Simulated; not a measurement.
# Li: response to strain

Li is deformed so: equal xy, yz and zx engineering shear strains of +2 %. What stress and forces result, by LAPW, PAW and all-electron datasets made for the crystal?

Computed with an electronic-structure code (DFT LDA, scalar-relativistic, unless a step's input says otherwise).

### Step 1. The starting structure

The structure is cubic, space group Fm-3m (No. 225). Conventional cell: a = 4.404 Å, b = 4.404 Å, c = 4.404 Å, α = 90.00°, β = 90.00°, γ = 90.00°. Li (site symmetry m-3m) is surrounded by 12 Li at 3.11 Å.

Coordinates:

```xyz
1
Lattice="0.0000 2.2020 2.2020 2.2020 0.0000 2.2020 2.2020 2.2020 0.0000" Properties=species:S:1:pos:R:3 pbc="T T T"
Li    0.0000    0.0000    0.0000
```

### Step 2. After the deformation

Space group Fm-3m before, R-3m after.

### Step 3. LAPW, all electrons

input.yaml

```yaml
crystal:
  lattice:
    - [0.04404, 2.22402, 2.22402]
    - [2.22402, 0.04404, 2.22402]
    - [2.22402, 2.22402, 0.04404]
  atoms:
    - { symbol: Li, position: [0.0, 0.0, 0.0] }
kpoints:
  mp_grid: { grid: [16, 16, 16] }
  band_path:
    path:
      - [0.0, 0.0, 0.0]
      - [0.5, 0.5, 0.5]
      - [0.2451701269, 0.5, 0.7548298731]
      - [-0.2451701269, 0.2451701269, 0.5]
      - [0.0, 0.0, 0.5]
      - [0.0, 0.0, 0.0]
      - [-0.3725850634, 0.0, 0.3725850634]
      - [0.0, 0.3725850634, 0.6274149366]
      - [0.0, 0.5, 0.5]
    npoints: 5
scf:
  occupations: { method: fermi_dirac, width: 0.05 }
hamiltonian:
  xc: lda
  pseudopotentials: { kind: all_electron, lapw: { basis_error: 0.0005 } }
output:
  forces: true
  stress: true
  eigenvalues: true
```

Launch:

```bash
$ dft run input.yaml --threads 1 --pin off --max-ram 3072MiB --backend cpu --events-out ev --progress --plain --runs-dir out
```

What it wrote, cut to the lines that bear on the results:

```text
LAPW: plane waves up to 4.428 Å⁻¹, error target 5.0e-4 eV per atom; small_component_spin mean_spin; Li in spheres of 1.541 Å, 3 of its electrons in bands, Dirac shells []
[...]
Pseudopotentials: kind: all_electron
Pseudopotential: Li, LAPW, valence charge 3, Koelling and Harmon's equation, gaussian nucleus
Functional definition: SPW92
[...]
Crystal: 1 atoms, lattice volume = 21.348 Å³
Basis set: ecut = 74.70162498728689 eV, 27 PW (Γ), exchange–correlation at level 2
Bands: 6, of which v1, the nominal top of the filled ones, is band 2 counted from 1 (1 counted from 0)
Symmetry: 12 space group operations
Space group: R-3m (ITA 166), of the structure as read, at distance tolerance 2.8e-5 Å
k-points: 417 of 4096
[...]
SCF iter   1: F=—  HF=-201.639039 eV  |F-HF|=—  |Δ(HF+E_count)|=         —  Δρ=1.58e-3  dr2=5.64e-4  ethr=1.92e-5  ⟨swp⟩=4.1  Hψ=21732  notcnv=0
[...]
SCF iter   4: F=-201.638021 eV  HF=-201.638021 eV  |F-HF|=1.03e-9  |Δ(HF+E_count)|=   1.91e-7  Δρ=1.39e-6  dr2=4.11e-10  ethr=1.90e-8  ⟨swp⟩=2.0  Hψ=6945  notcnv=0
[...]
NSCF: frozen V_eff on 41 k-points
SCF converged after 4 iterations
Free energy (F): -201.638021 eV
[...]
E sigma→0 (E₀):  -201.636142 eV
Entropy (-TS):   -0.003758 eV (-3.758 meV/atom)
Fermi energy:    0.630686 eV
[...]
--- Forces (eV/Å), atoms counted from 1 ---
  atom   1  Li     0.00000000     0.00000000    -0.00000000
[...]
--- Stress (GPa, compression-positive) ---
       -1.460641      -0.268383      -0.268383
       -0.268383      -1.460641      -0.268383
       -0.268383      -0.268383      -1.460641
  P = ⅓ Tr σ = -1.4606 GPa (-14.606 kbar)
--- Band table (eV; the first three rows and the last of 417) ---
  k-point 0: bands = ["-45.0893", "-2.7993", "13.7915", "14.4457", "14.4457", "17.6810"]
[...]
```

It took 3.9 s on 1 thread of Arm Neoverse V2, shared host; peak memory 0.22 GiB.

Result: pressure -1.46 GPa; no gap.

### Step 4. PAW on the default files

input.yaml

```yaml
crystal:
  lattice:
    - [0.04404, 2.22402, 2.22402]
    - [2.22402, 0.04404, 2.22402]
    - [2.22402, 2.22402, 0.04404]
  atoms:
    - { symbol: Li, position: [0.0, 0.0, 0.0] }
kpoints:
  mp_grid: { grid: [16, 16, 16] }
scf:
  occupations: { method: fermi_dirac, width: 0.05 }
hamiltonian:
  xc: lda
  pseudopotentials: { kind: paw }
output:
  forces: true
  stress: true
  eigenvalues: true
  efg: { contact_densities: true }
```

Launch:

```bash
$ dft run input.yaml --threads 1 --pin off --max-ram 3072MiB --backend cpu --events-out ev --progress --plain --runs-dir out
```

What it wrote, cut to the lines that bear on the results:

```text
[...]
Pseudopotentials: kind: paw
Pseudopotential: Li, paw, valence charge 3, recommended cutoff 420 eV (normal)
[... 1 set-up line as earlier in the session ...]
[...]
Crystal: 1 atoms, lattice volume = 21.348 Å³
Basis set: ecut = 420 eV, 411 PW (Γ)
Bands: 6, of which v1, the nominal top of the filled ones, is band 2 counted from 1 (1 counted from 0)
[... 2 set-up lines as earlier in the session ...]
k-points: 417 of 4096
[...]
SCF iter   1: F=—  HF=-201.636952 eV  |F-HF|=—  |Δ(HF+E_count)|=         —  Δρ=4.26e-3  dr2=1.06e-3  ethr=1.77e-3  ⟨swp⟩=3.4  Hψ=19250  notcnv=0
[...]
SCF iter   6: F=-201.632705 eV  HF=-201.632705 eV  |F-HF|=2.84e-14  |Δ(HF+E_count)|=  1.08e-12  Δρ=4.20e-9  dr2=1.26e-15  ethr=1.00e-12  ⟨swp⟩=1.4  Hψ=6894  notcnv=0
[...]
SCF converged after 6 iterations
Free energy (F): -201.632705 eV
[...]
E sigma→0 (E₀):  -201.630825 eV
Entropy (-TS):   -0.003760 eV (-3.760 meV/atom)
Fermi energy:    0.736142 eV
[...]
--- Forces (eV/Å), atoms counted from 1 ---
  atom   1  Li     0.00000000     0.00000000     0.00000000
[...]
--- Stress (GPa, compression-positive) ---
       -1.467770      -0.268538      -0.268538
       -0.268538      -1.467770      -0.268538
       -0.268538      -0.268538      -1.467770
  P = ⅓ Tr σ = -1.4678 GPa (-14.678 kbar)
--- PAW observables at the nuclei: V_zz in 10²¹ V/m², potentials from the cell's mean, atoms counted from 1 ---
  atom   1  Li V_zz =    -0.009410   η = 0.0000   by run symmetry: allowed
            electrostatic potential = -159.795564 V   contact ρ = 91.635807 e/Å³
--- Band table (eV; the first three rows and the last of 417) ---
  k-point 0: bands = ["-44.9514", "-2.6931", "13.8921", "14.5462", "14.5462", "17.7790"]
[...]
```

Run time: 2.5 s. Hardware: 1 thread of Arm Neoverse V2, shared host; peak memory 0.33 GiB.

In short: pressure -1.47 GPa; no gap.

### Step 5. Datasets made for this crystal

Changes to input.yaml since step 4:

```diff
@@ -13,3 +13,3 @@
   xc: lda
-  pseudopotentials: { kind: paw }
+  pseudopotentials: { kind: all_electron, datasets: crystal }
 output:
```

Launch:

```bash
$ dft run input.yaml --threads 1 --pin off --max-ram 3072MiB --backend cpu --events-out ev --progress --plain --runs-dir out
```

What it wrote, cut to the lines that bear on the results:

```text
[...]
[... 1 set-up line as earlier in the session ...]
Pseudopotential: Li, paw, valence charge 1, recommended cutoff 100 eV (normal), Koelling and Harmon's equation, gaussian nucleus
[... 1 set-up line as earlier in the session ...]
[...]
Crystal: 1 atoms, lattice volume = 21.348 Å³
Basis set: ecut = 100 eV, 59 PW (Γ)
Bands: 5, of which v1, the nominal top of the filled ones, is band 1 counted from 1 (0 counted from 0)
[... 2 set-up lines as earlier in the session ...]
k-points: 417 of 4096
[...]
SCF iter   1: F=—  HF=-201.637936 eV  |F-HF|=—  |Δ(HF+E_count)|=         —  Δρ=2.15e-3  dr2=1.19e-3  ethr=1.14e-4  ⟨swp⟩=3.2  Hψ=14138  notcnv=0
[...]
SCF iter   5: F=-201.638159 eV  HF=-201.638159 eV  |F-HF|=1.36e-10  |Δ(HF+E_count)|=   3.84e-7  Δρ=7.69e-7  dr2=1.27e-10  ethr=5.42e-8  ⟨swp⟩=1.7  Hψ=2395  notcnv=0
[...]
SCF converged after 5 iterations
[...]
Past the cutoffs: a stress includes 0.0000 GPa for waves and charges beyond them, in addition to the slope of what the spheres take
In the spheres:  the bands' charges fall short by 4.5e-7 e at most (sound up to 1e-3)
Fermi energy:    0.630655 eV
[...]
  The terms above E_closure are by the made datasets' own strengths, without shells solved beside the bands.
--- Forces (eV/Å), atoms counted from 1 ---
  atom   1  Li     0.00000000     0.00000000     0.00000000
[...]
--- Stress (GPa, compression-positive) ---
       -1.462135      -0.268470      -0.268470
       -0.268470      -1.462135      -0.268470
       -0.268470      -0.268470      -1.462135
  P = ⅓ Tr σ = -1.4621 GPa (-14.621 kbar)
--- PAW observables at the nuclei: V_zz in 10²¹ V/m², potentials from the cell's mean, atoms counted from 1 ---
  atom   1  Li V_zz =    -0.007801   η = 0.0000   by run symmetry: allowed
            electrostatic potential = -159.435872 V   contact ρ = 91.641897 e/Å³
--- Band table (eV; the first three rows and the last of 417) ---
  k-point 0: bands = ["-2.7993", "13.7908", "14.4451"]
[...]
```

Wall time 3.2 s (1 thread of Arm Neoverse V2, shared host); peak memory 0.26 GiB.

In short: pressure -1.46 GPa; no gap.

### Step 6. Stress and forces compared

Stress (GPa, compression positive):

| method | xx | yy | zz | yz | xz | xy |
| --- | --- | --- | --- | --- | --- | --- |
| LAPW | -1.46 | -1.46 | -1.46 | -0.27 | -0.27 | -0.27 |
| PAW | -1.47 | -1.47 | -1.47 | -0.27 | -0.27 | -0.27 |
| crystal datasets | -1.46 | -1.46 | -1.46 | -0.27 | -0.27 | -0.27 |

```
          method  pressure (GPa)  Vzz Li (10²¹ V/m²)  SCF cycles, all passes
            LAPW           -1.46                   –                       4
             PAW           -1.47               -0.01                       6
crystal datasets           -1.46               -0.01                       5
```

### Step 7. Results

```
                                 quantity                                              value
                                 pressure  LAPW -1.46, PAW -1.47, crystal datasets -1.46 GPa
largest shear or deviatoric stress (LAPW)                                           0.27 GPa
```

The largest part of the stress beyond the pressure is 0.27 GPa in size. No run of the undeformed cell stands beside it, so the pressure holds what the given cell had before the change. PAW: stress within 0.01 GPa of LAPW. Crystal datasets: stress within 0.01 GPa of LAPW.
